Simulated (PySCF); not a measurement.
# Solver options tried on LiBr⁻, part 3 of 4

PySCF 2.14.0; each run moves one setting of the base script, with the edits that it forces.

## 5. DIIS space 2

Run 3 changes DIIS space: default → 2.

File input.py:

```python
from pyscf import gto, dft

mol = gto.M(
    atom='Li 0 0 0; Br 0 0 2.209',
    basis='x2c-svpall',
    charge=-1,
    spin=1,
    verbose=4,
)
mf = dft.UKS(mol, xc='o3lyp')
mf = mf.sfx2c1e()
mf.diis_space = 2
mf.kernel()
mf.analyze()
print('orbital energies (hartree):', [e[max(0, n-3):n+3].round(4) for e, n in zip(mf.mo_energy, mol.nelec)])
```

The run is started by

```console
OMP_NUM_THREADS=1 python input.py
```

Standard output:

```text
PySCF version 2.14.0

[INPUT] verbose = 4
[INPUT] num. atoms = 2
[INPUT] num. electrons = 39
[INPUT] charge = -1
[INPUT] spin (= nelec alpha-beta = 2S) = 1
[INPUT] symmetry False subgroup None
[INPUT] Mole.unit = angstrom
[INPUT] Symbol           X                Y                Z      unit          X                Y                Z       unit  Magmom
[INPUT]  1 Li     0.000000000000   0.000000000000   0.000000000000 AA    0.000000000000   0.000000000000   0.000000000000 Bohr   0.0
[INPUT]  2 Br     0.000000000000   0.000000000000   2.209000000000 AA    0.000000000000   0.000000000000   4.174405009164 Bohr   0.0

nuclear repulsion = 25.1532852632866
number of shells = 5
number of NR pGTOs = 90
number of NR cGTOs = 41
basis = x2c-svpall
ecp = {}

******** <class 'pyscf.x2c.sfx2c1e.sfX2C1eUKS'> ********
method = sfX2C1eUKS
initial guess = minao
damping factor = 0
level_shift factor = 0
DIIS = <class 'pyscf.scf.diis.CDIIS'>
diis_start_cycle = 1
diis_space = 2
diis_damp = 0
SCF conv_tol = 1e-09
SCF conv_tol_grad = None
SCF max_cycles = 50
direct_scf = True
direct_scf_tol = 1e-13
number electrons alpha = 20  beta = 19
XC library pyscf.dft.libxc version 7.0.0
    S. Lehtola, C. Steigemann, M. J.T. Oliveira, and M. A.L. Marques.,  SoftwareX 7, 1–5 (2018)
XC functionals = o3lyp
    W.-M. Hoe, A. J. Cohen, and N. C. Handy.,  Chem. Phys. Lett. 341, 319–328 (2001)
    A. J. Cohen and N. C. Handy.,  Mol. Phys. 99, 607 (2001)
radial grids:
    Treutler-Ahlrichs [JCP 102, 346 (1995); DOI:10.1063/1.469408] (M4) radial grids

becke partition: Becke, JCP 88, 2547 (1988); DOI:10.1063/1.454033
pruning grids: <function nwchem_prune>
grids dens level: 3
symmetrized grids: False
atomic radii adjust function: <function treutler_atomic_radii_adjust>
small_rho_cutoff = 0

******** <class 'pyscf.x2c.sfx2c1e.SpinFreeX2CHelper'> ********
approx = 1e
xuncontract = 1
Set gradient conv threshold to 3.16228e-05
tot grids = 34152
init E= -2613.81026562653
[... the frontier-level lines of each cycle are left out ...]

cycle= 1 E= -2613.89563359536  delta_E= -0.0854  |g|= 0.215  |ddm|= 0.788
cycle= 2 E= -2613.90239549075  delta_E= -0.00676  |g|= 0.26  |ddm|=  1.1
cycle= 3 E= -2613.93617060081  delta_E= -0.0338  |g|= 0.0351  |ddm|= 0.396
cycle= 4 E= -2613.93646707354  delta_E= -0.000296  |g|= 0.0203  |ddm|= 0.077
cycle= 5 E= -2613.93671132148  delta_E= -0.000244  |g|= 0.00983  |ddm|= 0.0457
cycle= 6 E= -2613.93672676459  delta_E= -1.54e-05  |g|= 0.00537  |ddm|= 0.0138
cycle= 7 E= -2613.93673181323  delta_E= -5.05e-06  |g|= 0.0022  |ddm|= 0.0078
cycle= 8 E= -2613.93673432377  delta_E= -2.51e-06  |g|= 0.00139  |ddm|= 0.0058
cycle= 9 E= -2613.93673497935  delta_E= -6.56e-07  |g|= 0.000562  |ddm|= 0.00145
cycle= 10 E= -2613.93673495058  delta_E= 2.88e-08  |g|= 0.000431  |ddm|= 0.00121
cycle= 11 E= -2613.93673505724  delta_E= -1.07e-07  |g|= 0.000121  |ddm|= 0.000945
cycle= 12 E= -2613.93673506487  delta_E= -7.63e-09  |g|= 7.02e-05  |ddm|= 0.000238
cycle= 13 E= -2613.93673506516  delta_E= -2.87e-10  |g|= 3.86e-05  |ddm|= 7.02e-05
cycle= 14 E= -2613.9367350654  delta_E= -2.47e-10  |g|= 2.46e-05  |ddm|= 0.000105
Extra cycle  E= -2613.93673506534  delta_E= 6.68e-11  |g|= 2.79e-05  |ddm|= 9.84e-05
converged SCF energy = -2613.93673506534  <S^2> = 0.75008346  2S+1 = 2.0000835
**** SCF Summaries ****
Total Energy =                       -2613.936735065337416
Nuclear Repulsion Energy =              25.153285263286556
One-electron Energy =                -3693.147994115903657
Two-electron Energy =                 1054.057973787279479
Two-electron Coulomb Energy =         1149.659826462778483
DFT Exchange-Correlation Energy =      -95.601852675498918
**** MO energy ****
                             alpha | beta                alpha | beta
MO #1   energy= -489.500510037008  | -489.500452786351  occ= 1 | 1
MO #2   energy= -63.8089893297134  | -63.8089532807745  occ= 1 | 1
MO #3   energy= -56.2662555222268  | -56.2661808506762  occ= 1 | 1
MO #4   energy= -56.2659307251132  | -56.2659016853631  occ= 1 | 1
MO #5   energy= -56.2659307251069  | -56.2659016853569  occ= 1 | 1
MO #6   energy= -8.6456829400688   | -8.64561183455614  occ= 1 | 1
MO #7   energy= -6.24882067559304  | -6.24869352825108  occ= 1 | 1
MO #8   energy= -6.24719715647979  | -6.2471533407321   occ= 1 | 1
MO #9   energy= -6.24719715646224  | -6.24715334071455  occ= 1 | 1
MO #10  energy= -2.27518504403683  | -2.27505715433283  occ= 1 | 1
MO #11  energy= -2.27462508498275  | -2.27451844841801  occ= 1 | 1
MO #12  energy= -2.2746250849625   | -2.27451844839776  occ= 1 | 1
MO #13  energy= -2.27332903342318  | -2.27328134094172  occ= 1 | 1
MO #14  energy= -2.27328120798114  | -2.27323353488893  occ= 1 | 1
MO #15  energy= -1.7580808404156   | -1.75532379721897  occ= 1 | 1
MO #16  energy= -0.510176622715383 | -0.509567715462514 occ= 1 | 1
MO #17  energy= -0.0792075577631266 | -0.0788202278655139 occ= 1 | 1
MO #18  energy= -0.0564153409008964 | -0.0561040251654954 occ= 1 | 1
MO #19  energy= -0.0564153408912914 | -0.056104025155912 occ= 1 | 1
MO #20  energy= 0.0510862328507464 | 0.08694143562606   occ= 1 | 0
MO #21  energy= 0.160808768454075  | 0.175414574472399  occ= 0 | 0
MO #22  energy= 0.186582239039466  | 0.194911969607584  occ= 0 | 0
MO #23  energy= 0.186582239060756  | 0.19491196962983   occ= 0 | 0
MO #24  energy= 0.282125831249178  | 0.28864140379391   occ= 0 | 0
MO #25  energy= 0.588718486323552  | 0.5864056809505    occ= 0 | 0
MO #26  energy= 0.634690224554992  | 0.636446932176599  occ= 0 | 0
MO #27  energy= 0.682578624116961  | 0.674157980636334  occ= 0 | 0
MO #28  energy= 0.682578624141637  | 0.674157980661791  occ= 0 | 0
MO #29  energy= 0.746978079920323  | 0.74712286168063   occ= 0 | 0
MO #30  energy= 0.74698388835089   | 0.747128812142663  occ= 0 | 0
MO #31  energy= 0.771261551662463  | 0.767757560956491  occ= 0 | 0
MO #32  energy= 0.771261551673022  | 0.767757560967126  occ= 0 | 0
MO #33  energy= 0.863285863256986  | 0.865057083940555  occ= 0 | 0
MO #34  energy= 0.863285863264295  | 0.865057083948045  occ= 0 | 0
MO #35  energy= 0.87807215755742   | 0.877137451657468  occ= 0 | 0
MO #36  energy= 1.08818132694229   | 1.0856718991728    occ= 0 | 0
MO #37  energy= 3.61458484613876   | 3.61484144782676   occ= 0 | 0
MO #38  energy= 3.61462528151805   | 3.61488195874933   occ= 0 | 0
MO #39  energy= 3.62565777300611   | 3.62613943629303   occ= 0 | 0
MO #40  energy= 3.62565777301896   | 3.62613943630591   occ= 0 | 0
MO #41  energy= 3.68844357581846   | 3.68883497076529   occ= 0 | 0

To work with the spin densities directly, `use mulliken_meta_spin()` only printing them here.

 ** Mulliken spin pop alpha/beta on meta-lowdin orthogonal AOs **
 ** Mulliken Spin Density (per AO)  **
spin_pop of  0 Li 1s        0.00030
spin_pop of  0 Li 2s        0.77732
spin_pop of  0 Li 3s        0.09140
spin_pop of  0 Li 2px       0.00026
spin_pop of  0 Li 2py       0.00026
spin_pop of  0 Li 2pz       0.07003
spin_pop of  0 Li 3px      -0.00015
spin_pop of  0 Li 3py      -0.00015
spin_pop of  0 Li 3pz       0.00197
spin_pop of  1 Br 1s        0.00000
spin_pop of  1 Br 2s        0.00000
spin_pop of  1 Br 3s        0.00000
spin_pop of  1 Br 4s        0.01640
spin_pop of  1 Br 5s        0.01272
spin_pop of  1 Br 2px      -0.00000
spin_pop of  1 Br 2py      -0.00000
spin_pop of  1 Br 2pz       0.00000
spin_pop of  1 Br 3px      -0.00000
spin_pop of  1 Br 3py      -0.00000
spin_pop of  1 Br 3pz       0.00000
spin_pop of  1 Br 4px      -0.00012
spin_pop of  1 Br 4py      -0.00012
spin_pop of  1 Br 4pz       0.02303
spin_pop of  1 Br 5px       0.00000
spin_pop of  1 Br 5py       0.00000
spin_pop of  1 Br 5pz       0.00594
spin_pop of  1 Br 3dxy     -0.00000
spin_pop of  1 Br 3dyz     -0.00000
spin_pop of  1 Br 3dz^2    -0.00000
spin_pop of  1 Br 3dxz     -0.00000
spin_pop of  1 Br 3dx2-y2   -0.00000
spin_pop of  1 Br 4dxy      0.00000
spin_pop of  1 Br 4dyz      0.00000
spin_pop of  1 Br 4dz^2     0.00081
spin_pop of  1 Br 4dxz      0.00000
spin_pop of  1 Br 4dx2-y2    0.00000
spin_pop of  1 Br 5dxy      0.00000
spin_pop of  1 Br 5dyz     -0.00000
spin_pop of  1 Br 5dz^2     0.00007
spin_pop of  1 Br 5dxz     -0.00000
spin_pop of  1 Br 5dx2-y2    0.00000
 ** Mulliken Spin Density (per atom)  **
spin density of  0 Li =      0.94125
spin density of  1 Br =      0.05875
 ** Mulliken pop alpha/beta on meta-lowdin orthogonal AOs **
 ** Mulliken pop       alpha | beta **
pop of  0 Li 1s        0.99987 | 0.99956
pop of  0 Li 2s        0.83548 | 0.05816
pop of  0 Li 3s        0.09263 | 0.00124
pop of  0 Li 2px       0.01056 | 0.01030
pop of  0 Li 2py       0.01056 | 0.01030
pop of  0 Li 2pz       0.07188 | 0.00186
pop of  0 Li 3px       0.00105 | 0.00120
pop of  0 Li 3py       0.00105 | 0.00120
pop of  0 Li 3pz       0.00578 | 0.00380
pop of  1 Br 1s        1.00000 | 1.00000
pop of  1 Br 2s        1.00000 | 1.00000
pop of  1 Br 3s        0.99992 | 0.99992
pop of  1 Br 4s        0.99530 | 0.97890
pop of  1 Br 5s        0.01278 | 0.00005
pop of  1 Br 2px       1.00000 | 1.00000
pop of  1 Br 2py       1.00000 | 1.00000
pop of  1 Br 2pz       1.00000 | 1.00000
pop of  1 Br 3px       0.99999 | 0.99999
pop of  1 Br 3py       0.99999 | 0.99999
pop of  1 Br 3pz       0.99998 | 0.99998
pop of  1 Br 4px       0.98709 | 0.98721
pop of  1 Br 4py       0.98709 | 0.98721
pop of  1 Br 4pz       0.97758 | 0.95455
pop of  1 Br 5px       0.00090 | 0.00090
pop of  1 Br 5py       0.00090 | 0.00090
pop of  1 Br 5pz       0.00666 | 0.00072
pop of  1 Br 3dxy      0.99994 | 0.99994
pop of  1 Br 3dyz      0.99993 | 0.99993
pop of  1 Br 3dz^2     0.99993 | 0.99993
pop of  1 Br 3dxz      0.99993 | 0.99993
pop of  1 Br 3dx2-y2    0.99994 | 0.99994
pop of  1 Br 4dxy      0.00006 | 0.00006
pop of  1 Br 4dyz      0.00047 | 0.00047
pop of  1 Br 4dz^2     0.00214 | 0.00132
pop of  1 Br 4dxz      0.00047 | 0.00047
pop of  1 Br 4dx2-y2    0.00006 | 0.00006
pop of  1 Br 5dxy      0.00000 | 0.00000
pop of  1 Br 5dyz      0.00001 | 0.00001
pop of  1 Br 5dz^2     0.00008 | 0.00001
pop of  1 Br 5dxz      0.00001 | 0.00001
pop of  1 Br 5dx2-y2    0.00000 | 0.00000
In total            20.00000 | 19.00000
 ** Mulliken atomic charges   ( Nelec_alpha | Nelec_beta ) **
charge of  0Li =     -0.11647  (     2.02886      1.08761 )
charge of  1Br =     -0.88353  (    17.97114     17.91239 )
Dipole moment(X, Y, Z, Debye):  0.00000, -0.00000, -4.12247
orbital energies (hartree): [array([-0.0564, -0.0564,  0.0511,  0.1608,  0.1866,  0.1866]), array([-0.0788, -0.0561, -0.0561,  0.0869,  0.1754,  0.1949])]
```

Wall time 2.3 s (1 thread of AMD EPYC 9R14, shared host).

Result: E(SCF) = -2613.936735 Eh (no change), 14 cycles, ⟨S²⟩ = 0.750.

## 6. Damping 0.8

Run 4 changes damping: none → 0.8.

File input.py:

```python
from pyscf import gto, dft

mol = gto.M(
    atom='Li 0 0 0; Br 0 0 2.209',
    basis='x2c-svpall',
    charge=-1,
    spin=1,
    verbose=4,
)
mf = dft.UKS(mol, xc='o3lyp')
mf = mf.sfx2c1e()
mf.damp = 0.8
mf.diis_start_cycle = 8
mf.kernel()
mf.analyze()
print('orbital energies (hartree):', [e[max(0, n-3):n+3].round(4) for e, n in zip(mf.mo_energy, mol.nelec)])
```

The run is started by

```console
OMP_NUM_THREADS=1 python input.py
```

Standard output:

```text
PySCF version 2.14.0

[INPUT] verbose = 4
[INPUT] num. atoms = 2
[INPUT] num. electrons = 39
[INPUT] charge = -1
[INPUT] spin (= nelec alpha-beta = 2S) = 1
[INPUT] symmetry False subgroup None
[INPUT] Mole.unit = angstrom
[INPUT] Symbol           X                Y                Z      unit          X                Y                Z       unit  Magmom
[INPUT]  1 Li     0.000000000000   0.000000000000   0.000000000000 AA    0.000000000000   0.000000000000   0.000000000000 Bohr   0.0
[INPUT]  2 Br     0.000000000000   0.000000000000   2.209000000000 AA    0.000000000000   0.000000000000   4.174405009164 Bohr   0.0

nuclear repulsion = 25.1532852632866
number of shells = 5
number of NR pGTOs = 90
number of NR cGTOs = 41
basis = x2c-svpall
ecp = {}

******** <class 'pyscf.x2c.sfx2c1e.sfX2C1eUKS'> ********
method = sfX2C1eUKS
initial guess = minao
damping factor = 0.8
level_shift factor = 0
DIIS = <class 'pyscf.scf.diis.CDIIS'>
diis_start_cycle = 8
diis_space = 8
diis_damp = 0
SCF conv_tol = 1e-09
SCF conv_tol_grad = None
SCF max_cycles = 50
direct_scf = True
direct_scf_tol = 1e-13
number electrons alpha = 20  beta = 19
XC library pyscf.dft.libxc version 7.0.0
    S. Lehtola, C. Steigemann, M. J.T. Oliveira, and M. A.L. Marques.,  SoftwareX 7, 1–5 (2018)
XC functionals = o3lyp
    W.-M. Hoe, A. J. Cohen, and N. C. Handy.,  Chem. Phys. Lett. 341, 319–328 (2001)
    A. J. Cohen and N. C. Handy.,  Mol. Phys. 99, 607 (2001)
radial grids:
    Treutler-Ahlrichs [JCP 102, 346 (1995); DOI:10.1063/1.469408] (M4) radial grids

becke partition: Becke, JCP 88, 2547 (1988); DOI:10.1063/1.454033
pruning grids: <function nwchem_prune>
grids dens level: 3
symmetrized grids: False
atomic radii adjust function: <function treutler_atomic_radii_adjust>
small_rho_cutoff = 0

******** <class 'pyscf.x2c.sfx2c1e.SpinFreeX2CHelper'> ********
approx = 1e
xuncontract = 1
Set gradient conv threshold to 3.16228e-05
tot grids = 34152
init E= -2613.81026562653
[... the frontier-level lines of each cycle are left out ...]

cycle= 1 E= -2613.89563359536  delta_E= -0.0854  |g|= 0.215  |ddm|= 0.788
cycle= 2 E= -2613.91744501361  delta_E= -0.0218  |g|= 0.14  |ddm|= 0.217
cycle= 3 E= -2613.92741572328  delta_E= -0.00997  |g|= 0.0946  |ddm|= 0.156
cycle= 4 E= -2613.93206383296  delta_E= -0.00465  |g|= 0.0658  |ddm|= 0.117
cycle= 5 E= -2613.93428949848  delta_E= -0.00223  |g|= 0.0469  |ddm|= 0.0908
cycle= 6 E= -2613.93539413004  delta_E= -0.0011  |g|= 0.034  |ddm|= 0.072
cycle= 7 E= -2613.93596626049  delta_E= -0.000572  |g|= 0.0248  |ddm|= 0.0579
cycle= 8 E= -2613.93660935521  delta_E= -0.000643  |g|= 0.0126  |ddm|= 0.236
cycle= 9 E= -2613.93665447083  delta_E= -4.51e-05  |g|= 0.0121  |ddm|= 0.0545
cycle= 10 E= -2613.93673350687  delta_E= -7.9e-05  |g|= 0.00276  |ddm|= 0.0203
cycle= 11 E= -2613.93673498233  delta_E= -1.48e-06  |g|= 0.000228  |ddm|= 0.00424
cycle= 12 E= -2613.93673504953  delta_E= -6.72e-08  |g|= 0.00013  |ddm|= 0.00186
cycle= 13 E= -2613.93673506551  delta_E= -1.6e-08  |g|= 1.62e-05  |ddm|= 0.000769
cycle= 14 E= -2613.93673506584  delta_E= -3.32e-10  |g|= 2.36e-06  |ddm|= 6.62e-05
Extra cycle  E= -2613.93673506585  delta_E= -6.82e-12  |g|= 1.8e-06  |ddm|= 9.39e-06
converged SCF energy = -2613.93673506585  <S^2> = 0.75008345  2S+1 = 2.0000834
**** SCF Summaries ****
Total Energy =                       -2613.936735065849462
Nuclear Repulsion Energy =              25.153285263286556
One-electron Energy =                -3693.148463910420560
Two-electron Energy =                 1054.058443581284337
Two-electron Coulomb Energy =         1149.660314267536933
DFT Exchange-Correlation Energy =      -95.601870686252497
**** MO energy ****
                             alpha | beta                alpha | beta
MO #1   energy= -489.500523435527  | -489.500466221318  occ= 1 | 1
MO #2   energy= -63.8090017894181  | -63.8089657376221  occ= 1 | 1
MO #3   energy= -56.2662681057337  | -56.2661934465913  occ= 1 | 1
MO #4   energy= -56.265943307208   | -56.2659142817154  occ= 1 | 1
MO #5   energy= -56.2659433072017  | -56.2659142817091  occ= 1 | 1
MO #6   energy= -8.64569375286593  | -8.6456226722916   occ= 1 | 1
MO #7   energy= -6.24883140790067  | -6.24870429050794  occ= 1 | 1
MO #8   energy= -6.24720793661182  | -6.24716415340585  occ= 1 | 1
MO #9   energy= -6.24720793659426  | -6.24716415338832  occ= 1 | 1
MO #10  energy= -2.27519567005848  | -2.27506781655607  occ= 1 | 1
MO #11  energy= -2.27463572703711  | -2.27452912718757  occ= 1 | 1
MO #12  energy= -2.27463572701685  | -2.27452912716732  occ= 1 | 1
MO #13  energy= -2.27333971665611  | -2.27329206249594  occ= 1 | 1
MO #14  energy= -2.27329189120356  | -2.27324425642589  occ= 1 | 1
MO #15  energy= -1.75807183436581  | -1.75531473868388  occ= 1 | 1
MO #16  energy= -0.510181919865446 | -0.509573339511828 occ= 1 | 1
MO #17  energy= -0.0792115099585433 | -0.0788242245344675 occ= 1 | 1
MO #18  energy= -0.0564196055305658 | -0.0561084047996487 occ= 1 | 1
MO #19  energy= -0.0564196055209667 | -0.0561084047900604 occ= 1 | 1
MO #20  energy= 0.0510887602883008 | 0.0869434775041031 occ= 1 | 0
MO #21  energy= 0.160810698142336  | 0.175417885777569  occ= 0 | 0
MO #22  energy= 0.18658475393022   | 0.19491580616433   occ= 0 | 0
MO #23  energy= 0.186584753951503  | 0.19491580618659   occ= 0 | 0
MO #24  energy= 0.282127553398481  | 0.288643772032784  occ= 0 | 0
MO #25  energy= 0.588719137412243  | 0.586406506354768  occ= 0 | 0
MO #26  energy= 0.634684740733198  | 0.636441586637534  occ= 0 | 0
MO #27  energy= 0.682582694850842  | 0.674162795517202  occ= 0 | 0
MO #28  energy= 0.682582694875499  | 0.674162795542593  occ= 0 | 0
MO #29  energy= 0.746973131867942  | 0.747117810357579  occ= 0 | 0
MO #30  energy= 0.746978940427716  | 0.747123760871449  occ= 0 | 0
MO #31  energy= 0.771259598860111  | 0.767754925091811  occ= 0 | 0
MO #32  energy= 0.771259598870675  | 0.767754925102461  occ= 0 | 0
MO #33  energy= 0.86328111032443   | 0.865052298495944  occ= 0 | 0
MO #34  energy= 0.863281110331687  | 0.865052298503339  occ= 0 | 0
MO #35  energy= 0.878071889941853  | 0.877137062205528  occ= 0 | 0
MO #36  energy= 1.08818004231999   | 1.08567070396534   occ= 0 | 0
MO #37  energy= 3.61457689528883   | 3.61483325670424   occ= 0 | 0
MO #38  energy= 3.61461733083052   | 3.61487376771592   occ= 0 | 0
MO #39  energy= 3.62565006427279   | 3.62613150139726   occ= 0 | 0
MO #40  energy= 3.62565006428564   | 3.6261315014101    occ= 0 | 0
MO #41  energy= 3.68843620114555   | 3.68882737508623   occ= 0 | 0

To work with the spin densities directly, `use mulliken_meta_spin()` only printing them here.

 ** Mulliken spin pop alpha/beta on meta-lowdin orthogonal AOs **
 ** Mulliken Spin Density (per AO)  **
spin_pop of  0 Li 1s        0.00030
spin_pop of  0 Li 2s        0.77732
spin_pop of  0 Li 3s        0.09140
spin_pop of  0 Li 2px       0.00026
spin_pop of  0 Li 2py       0.00026
spin_pop of  0 Li 2pz       0.07002
spin_pop of  0 Li 3px      -0.00015
spin_pop of  0 Li 3py      -0.00015
spin_pop of  0 Li 3pz       0.00197
spin_pop of  1 Br 1s        0.00000
spin_pop of  1 Br 2s        0.00000
spin_pop of  1 Br 3s        0.00000
spin_pop of  1 Br 4s        0.01640
spin_pop of  1 Br 5s        0.01272
spin_pop of  1 Br 2px      -0.00000
spin_pop of  1 Br 2py      -0.00000
spin_pop of  1 Br 2pz       0.00000
spin_pop of  1 Br 3px      -0.00000
spin_pop of  1 Br 3py      -0.00000
spin_pop of  1 Br 3pz       0.00000
spin_pop of  1 Br 4px      -0.00012
spin_pop of  1 Br 4py      -0.00012
spin_pop of  1 Br 4pz       0.02303
spin_pop of  1 Br 5px       0.00000
spin_pop of  1 Br 5py       0.00000
spin_pop of  1 Br 5pz       0.00594
spin_pop of  1 Br 3dxy     -0.00000
spin_pop of  1 Br 3dyz     -0.00000
spin_pop of  1 Br 3dz^2    -0.00000
spin_pop of  1 Br 3dxz     -0.00000
spin_pop of  1 Br 3dx2-y2   -0.00000
spin_pop of  1 Br 4dxy      0.00000
spin_pop of  1 Br 4dyz      0.00000
spin_pop of  1 Br 4dz^2     0.00081
spin_pop of  1 Br 4dxz      0.00000
spin_pop of  1 Br 4dx2-y2    0.00000
spin_pop of  1 Br 5dxy      0.00000
spin_pop of  1 Br 5dyz     -0.00000
spin_pop of  1 Br 5dz^2     0.00007
spin_pop of  1 Br 5dxz     -0.00000
spin_pop of  1 Br 5dx2-y2    0.00000
 ** Mulliken Spin Density (per atom)  **
spin density of  0 Li =      0.94125
spin density of  1 Br =      0.05875
 ** Mulliken pop alpha/beta on meta-lowdin orthogonal AOs **
 ** Mulliken pop       alpha | beta **
pop of  0 Li 1s        0.99987 | 0.99956
pop of  0 Li 2s        0.83548 | 0.05816
pop of  0 Li 3s        0.09264 | 0.00124
pop of  0 Li 2px       0.01056 | 0.01029
pop of  0 Li 2py       0.01056 | 0.01029
pop of  0 Li 2pz       0.07188 | 0.00186
pop of  0 Li 3px       0.00105 | 0.00120
pop of  0 Li 3py       0.00105 | 0.00120
pop of  0 Li 3pz       0.00578 | 0.00380
pop of  1 Br 1s        1.00000 | 1.00000
pop of  1 Br 2s        1.00000 | 1.00000
pop of  1 Br 3s        0.99992 | 0.99992
pop of  1 Br 4s        0.99530 | 0.97890
pop of  1 Br 5s        0.01277 | 0.00005
pop of  1 Br 2px       1.00000 | 1.00000
pop of  1 Br 2py       1.00000 | 1.00000
pop of  1 Br 2pz       1.00000 | 1.00000
pop of  1 Br 3px       0.99999 | 0.99999
pop of  1 Br 3py       0.99999 | 0.99999
pop of  1 Br 3pz       0.99998 | 0.99998
pop of  1 Br 4px       0.98709 | 0.98722
pop of  1 Br 4py       0.98709 | 0.98722
pop of  1 Br 4pz       0.97758 | 0.95455
pop of  1 Br 5px       0.00090 | 0.00090
pop of  1 Br 5py       0.00090 | 0.00090
pop of  1 Br 5pz       0.00666 | 0.00072
pop of  1 Br 3dxy      0.99994 | 0.99994
pop of  1 Br 3dyz      0.99993 | 0.99993
pop of  1 Br 3dz^2     0.99993 | 0.99993
pop of  1 Br 3dxz      0.99993 | 0.99993
pop of  1 Br 3dx2-y2    0.99994 | 0.99994
pop of  1 Br 4dxy      0.00006 | 0.00006
pop of  1 Br 4dyz      0.00047 | 0.00047
pop of  1 Br 4dz^2     0.00214 | 0.00132
pop of  1 Br 4dxz      0.00047 | 0.00047
pop of  1 Br 4dx2-y2    0.00006 | 0.00006
pop of  1 Br 5dxy      0.00000 | 0.00000
pop of  1 Br 5dyz      0.00001 | 0.00001
pop of  1 Br 5dz^2     0.00008 | 0.00001
pop of  1 Br 5dxz      0.00001 | 0.00001
pop of  1 Br 5dx2-y2    0.00000 | 0.00000
In total            20.00000 | 19.00000
 ** Mulliken atomic charges   ( Nelec_alpha | Nelec_beta ) **
charge of  0Li =     -0.11646  (     2.02886      1.08760 )
charge of  1Br =     -0.88354  (    17.97114     17.91240 )
Dipole moment(X, Y, Z, Debye):  0.00000, -0.00000, -4.12286
orbital energies (hartree): [array([-0.0564, -0.0564,  0.0511,  0.1608,  0.1866,  0.1866]), array([-0.0788, -0.0561, -0.0561,  0.0869,  0.1754,  0.1949])]
```

Wall time 2.2 s (1 thread of AMD EPYC 9R14, shared host).

Result: E(SCF) = -2613.936735 Eh (no change), 14 cycles, ⟨S²⟩ = 0.750.

The script also starts DIIS later, which adds to the count of cycles.

[end of part 3 of 4]
